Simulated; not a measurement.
# C₃H₁₁BS: reading failed and doubtful runs

Aim: try 4 inputs for C₃H₁₁BS as typed, read how each ends, and find what has to change.

Computed with an electronic-structure code, Gaussian basis. Level: the settings change from run to run.

## 1. The geometry

The structure was relaxed beforehand with PBE0-D4 in a triple-zeta def2 set.

SMILES `C[B-](C)(C)[SH2+]`, 16 atoms, charge 0, spin multiplicity 1.

Atoms are counted from 1 here; the program's logs count them from 0.

Bond lengths: C1–B2 1.596 Å, C1–H6 1.095 Å, C1–H7 1.098 Å, C1–H8 1.095 Å, B2–C3 1.598 Å, B2–C4 1.598 Å, B2–S5 2.271 Å, C3–H9 1.095 Å, C3–H10 1.095 Å, C3–H11 1.098 Å, C4–H12 1.095 Å, C4–H13 1.095 Å, C4–H14 1.098 Å, S5–H15 1.344 Å, S5–H16 1.344 Å. Angles: B2–C1–H6 114.1°, B2–C1–H7 107.6°, B2–C1–H8 114.1°, H6–C1–H7 106.1°, H6–C1–H8 108.2°, H7–C1–H8 106.1°, C1–B2–C3 116.9°, C1–B2–C4 116.9°, C1–B2–S5 102.8°, C3–B2–C4 116.7°, C3–B2–S5 99.2°, C4–B2–S5 99.2°, B2–C3–H9 114.2°, B2–C3–H10 114.3°, B2–C3–H11 107.3°, H9–C3–H10 108.2°, H9–C3–H11 106.2°, H10–C3–H11 106.0° and more.

## 2. Attempt 1

Contents of in.yaml:

```yaml
crystal:
  periodic: [false, false, false]
  atoms:
    - {symbol: C, position_ang: [-0.885117, 0.706935, -1.052874]}
    - {symbol: B, position_ang: [0.108628, -0.117957, -0.115676]}
    - {symbol: C, position_ang: [1.648631, 0.305805, -0.146286]}
    - {symbol: C, position_ang: [-0.204407, -1.672594, 0.077120]}
    - {symbol: S, position_ang: [-0.430430, 0.621100, 1.962748]}
    - {symbol: H, position_ang: [-0.737247, 1.791368, -1.017535]}
    - {symbol: H, position_ang: [-0.688699, 0.406526, -2.090627]}
    - {symbol: H, position_ang: [-1.945333, 0.500637, -0.872556]}
    - {symbol: H, position_ang: [2.257535, -0.161882, 0.633767]}
    - {symbol: H, position_ang: [1.818545, 1.387179, -0.110862]}
    - {symbol: H, position_ang: [2.062859, -0.034913, -1.104005]}
    - {symbol: H, position_ang: [-1.259971, -1.899656, 0.260746]}
    - {symbol: H, position_ang: [0.390389, -2.155776, 0.858614]}
    - {symbol: H, position_ang: [0.055271, -2.177671, -0.862219]}
    - {symbol: H, position_ang: [-0.444432, 1.944599, 1.732202]}
    - {symbol: H, position_ang: [-1.769223, 0.533802, 1.891742]}
basis:
  gaussian: {orbitals: aug-pcseg-2}
hamiltonian: {xc: {name: revPBE}, dispersion: d3bjatm}
accuracy: high
scf: {lower_state_search: full}
output: {forces: true}
```

Run with:

```bash
> dft run in.yaml --threads 4 --pin off --events-out ev --progress --plain --max-ram 11315MiB
```

The program printed:

```text
Functional definition: revPBE
  name "revPBE"
  cite "Zhang & Yang, Phys. Rev. Lett. 80, 890 (1998) doi:10.1103/PhysRevLett.80.890"
  cite "Perdew, Burke & Ernzerhof, Phys. Rev. Lett. 77, 3865 (1996) doi:10.1103/PhysRevLett.77.3865"
  parameter kappa = 1.245
  parameter beta = 0.06672455060314922
  exchange = pbe_x(kappa = kappa, mu = beta*pi^2/3)
  correlation = pbe_c(beta = beta)
Error: with its integrals the run needs 11.20 GiB of memory, and 11.04 GiB are given
refused for memory
```

Run time: 0.15 s. Hardware: 4 threads of Arm Neoverse V2, shared host.

**Diagnosis.** The run ended at the input check. The line that matters: «with its integrals the run needs 11.20 GiB of memory, and 11.04 GiB are given» The memory limit is under what the program plans for this job. It asks for 11.20 GiB, and 11.04 GiB are there. Remedy: raise the memory limit.

## 3. Attempt 2

Contents of in.yaml:

```yaml
crystal:
  periodic: [false, false, false]
  atoms:
    - {symbol: C, position_ang: [-0.907417, 0.688206, -1.045088]}
    - {symbol: B, position_ang: [0.105935, -0.157677, -0.071794]}
    - {symbol: C, position_ang: [1.610798, 0.300385, -0.105162]}
    - {symbol: C, position_ang: [-0.247252, -1.676029, 0.013513]}
    - {symbol: S, position_ang: [-0.383102, 0.607409, 2.002049]}
    - {symbol: H, position_ang: [-0.722975, 1.814945, -0.919158]}
    - {symbol: H, position_ang: [-0.665034, 0.399109, -2.015370]}
    - {symbol: H, position_ang: [-1.975162, 0.518986, -0.832577]}
    - {symbol: H, position_ang: [2.270674, -0.148035, 0.624112]}
    - {symbol: H, position_ang: [1.836766, 1.394050, -0.128370]}
    - {symbol: H, position_ang: [2.067322, -0.051951, -1.059187]}
    - {symbol: H, position_ang: [-1.290856, -1.814934, 0.309381]}
    - {symbol: H, position_ang: [0.447466, -2.174302, 0.906776]}
    - {symbol: H, position_ang: [0.071307, -2.203629, -0.831866]}
    - {symbol: H, position_ang: [-0.411658, 1.980507, 1.744914]}
    - {symbol: H, position_ang: [-1.757080, 0.520422, 1.910527]}
basis:
  gaussian: {orbitals: def2-mTZVP}
magnetization: {spin_polarized: true, initial_magnetization: 6}
hamiltonian: {xc: {name: LC-wPBE}}
```

Same command.

The program printed, cut to the lines that bear on the results:

```text
Functional definition: LC-wPBE
  name "LC-wPBE"
  cite "Vydrov & Scuseria, J. Chem. Phys. 125, 234109 (2006) doi:10.1063/1.2409292"
  cite "Heyd & Scuseria, J. Chem. Phys. 120, 7274 (2004) doi:10.1063/1.1668634"
  cite "Ernzerhof & Perdew, J. Chem. Phys. 109, 3313 (1998) doi:10.1063/1.476928"
  cite "Perdew, Burke & Ernzerhof, Phys. Rev. Lett. 77, 3865 (1996) doi:10.1103/PhysRevLett.77.3865"
  parent pbe
[...]
1436 factors; their error is unknown
489 factors; integrals over basis functions are off by at most 9.5e-6 eV
[...]
mean field -14777.61166459 eV, -543.0672120487 hartree, gradient 3.3e-5 eV, S^2 12.011993; 4 other end points of the search recorded, 0 dependent functions left out
reference -14777.61166460 eV, -543.0672120491 hartree; 28, 22 occupied and 103, 109 virtual orbitals, 1436 factors
Total energy: -14777.61166460 eV, -543.0672120491 hartree
```

Wall time 9.5 s (4 threads of Arm Neoverse V2, shared host); peak memory 0.48 GiB.

What is wrong: The run converged, but a converged run isn't a right one. The spin is set far too high for this molecule. Its coordinates are also moved off the relaxed structure (shortest distance 1.04 Å, against 1.09 Å), and have to be restored too. It asks for 6 unpaired electrons; the ground state has 0. Its energy belongs to an excited spin state, not the ground state. Cure: set initial_magnetization back to that of the ground state.

## 4. Attempt 3

Contents of in.yaml:

```yaml
crystal:
  periodic: [false, false, false]
  atoms:
    - {symbol: C, position_ang: [-0.619582, 0.494855, -0.631725]}
    - {symbol: B, position_ang: [0.076040, -0.070774, -0.069405]}
    - {symbol: C, position_ang: [1.154042, 0.214064, -0.087772]}
    - {symbol: C, position_ang: [-0.143085, -1.003556, 0.046272]}
    - {symbol: S, position_ang: [-0.258258, 0.434770, 1.373923]}
    - {symbol: H, position_ang: [-0.516073, 1.253957, -0.610521]}
    - {symbol: H, position_ang: [-0.482089, 0.243916, -1.463439]}
    - {symbol: H, position_ang: [-1.361733, 0.350446, -0.610790]}
    - {symbol: H, position_ang: [1.354521, -0.113318, 0.380260]}
    - {symbol: H, position_ang: [1.091127, 0.971025, -0.077603]}
    - {symbol: H, position_ang: [1.444001, -0.024439, -0.662403]}
    - {symbol: H, position_ang: [-0.755983, -1.329759, 0.182522]}
    - {symbol: H, position_ang: [0.234233, -1.509043, 0.601030]}
    - {symbol: H, position_ang: [0.033163, -1.306603, -0.517332]}
    - {symbol: H, position_ang: [-0.266659, 1.166759, 1.039321]}
    - {symbol: H, position_ang: [-1.061534, 0.320281, 1.135045]}
basis:
  gaussian: {orbitals: ANO-RCC-VTZP}
total_charge: 1
magnetization: {spin_polarized: true, initial_magnetization: 1}
hamiltonian: {xc: {name: HSE06}}
correlation: {method: rpa}
```

Same command.

The program printed, cut to the lines that bear on the results:

```text
Functional definition: HSE06
  name "HSE06"
  cite "Heyd, Scuseria & Ernzerhof, J. Chem. Phys. 118, 8207 (2003) doi:10.1063/1.1564060"
  cite "Krukau, Vydrov, Izmaylov & Scuseria, J. Chem. Phys. 125, 224106 (2006) doi:10.1063/1.2404663"
  cite "Heyd & Scuseria, J. Chem. Phys. 120, 7274 (2004) doi:10.1063/1.1668634"
  cite "Ernzerhof & Perdew, J. Chem. Phys. 109, 3313 (1998) doi:10.1063/1.476928"
  cite "Perdew, Burke & Ernzerhof, Phys. Rev. Lett. 77, 3865 (1996) doi:10.1103/PhysRevLett.77.3865"
  parent pbe
[...]
  # The whole range is PBE's own exchange, as in plane waves. The composition of these papers is wPBEh.
[...]
1695 factors; integrals over basis functions are off by at most 1.1e-3 eV
128 factors; integrals over basis functions are off by at most 3.6e-7 eV
[...]
mean field -14713.03963091 eV, -540.6942335796 hartree, gradient 4.2e-6 eV, S^2 0.753222; 2 other end points of the search recorded, 0 dependent functions left out
9 core orbitals not correlated: weight in the atoms' cores, before any rotation towards them, 0.999 or more for the frozen orbitals, at most 0.000 for the correlated occupied ones
reference -14671.33138138 eV, -539.1614836801 hartree; 16, 15 occupied and 283, 284 virtual orbitals, 1695 factors
Total energy: -14709.63485230 eV, -540.5691102732 hartree
Relativity: scalar
```

It took 54 s on 4 threads of Arm Neoverse V2, shared host; peak memory 2.1 GiB.

What is wrong: It ended without an error, which proves nothing about the input. The geometry is squeezed well below its size. The shortest distance is 0.61 Å (C3–H9), against 1.09 Å in the relaxed molecule. It also asks for charge 1 and multiplicity 2, another species or state than the molecule above. Its energy is no property of the relaxed molecule. Cure: use the relaxed coordinates, and set charge and spin to those of the species named.

## 5. Attempt 4

Contents of in.yaml:

```yaml
crystal:
  periodic: [false, false, false]
  atoms:
    - {symbol: C, position_ang: [-0.885117, 0.706935, -1.052874]}
    - {symbol: B, position_ang: [0.108628, -0.117957, -0.115676]}
    - {symbol: C, position_ang: [1.648631, 0.305805, -0.146286]}
    - {symbol: C, position_ang: [-0.204407, -1.672594, 0.077120]}
    - {symbol: S, position_ang: [-0.430430, 0.621100, 1.962748]}
    - {symbol: H, position_ang: [-0.737247, 1.791368, -1.017535]}
    - {symbol: H, position_ang: [-0.688699, 0.406526, -2.090627]}
    - {symbol: H, position_ang: [-1.945333, 0.500637, -0.872556]}
    - {symbol: H, position_ang: [2.257535, -0.161882, 0.633767]}
    - {symbol: H, position_ang: [1.818545, 1.387179, -0.110862]}
    - {symbol: H, position_ang: [2.062859, -0.034913, -1.104005]}
    - {symbol: H, position_ang: [-1.259971, -1.899656, 0.260746]}
    - {symbol: H, position_ang: [0.390389, -2.155776, 0.858614]}
    - {symbol: H, position_ang: [0.055271, -2.177671, -0.862219]}
    - {symbol: H, position_ang: [-0.444432, 1.944599, 1.732202]}
    - {symbol: H, position_ang: [-1.769223, 0.533802, 1.891742]}
basis:
  gaussian: {orbitals: def2-mTZVPP, fitting: {mean_field: cc-pVTZ-jkfit}}
hamiltonian: {xc: {name: HF}}
correlation: {method: mp2, frozen_orbitals: {C: 0}}
accuracy: high
output: {forces: true}
```

Launched as before.

The program printed:

```text
Functional definition: HF
  name "HF"
  cite "Fock, Z. Phys. 61, 126 (1930) doi:10.1007/BF01340294"
  parent pbe
  exchange = exact_x
  correlation = 0
Error: "frozen_orbitals" has no count for B
```

Wall time 0.05 s (4 threads of Arm Neoverse V2, shared host).

What is wrong: Refused before any calculation. Frozen orbitals are typed for one element alone, and the program wants a count for each. To mend it, leave frozen_orbitals out, or give every element a count that its core really has.

## 6. How the tries ended

```tsv
attempt	level	ended	cause	time
1	revPBE/aug-pcseg-2	refused	the memory limit is under what the program plans for this job	0.15 s
2	LC-wPBE/def2-mTZVP	converged	the spin is set far too high for this molecule	9.5 s
3	RPA/ANO-RCC-VTZP	converged	the geometry is squeezed well below its size	54 s
4	MP2/def2-mTZVPP	refused	frozen orbitals are typed for one element alone, and the program wants a count for each	0.05 s
```

In words: 2 refused, 2 converged. A refusal costs next to no computing time. The dangerous case is the input that converges on a wrong geometry, charge, spin, basis or grid: often only a look at the input shows it.
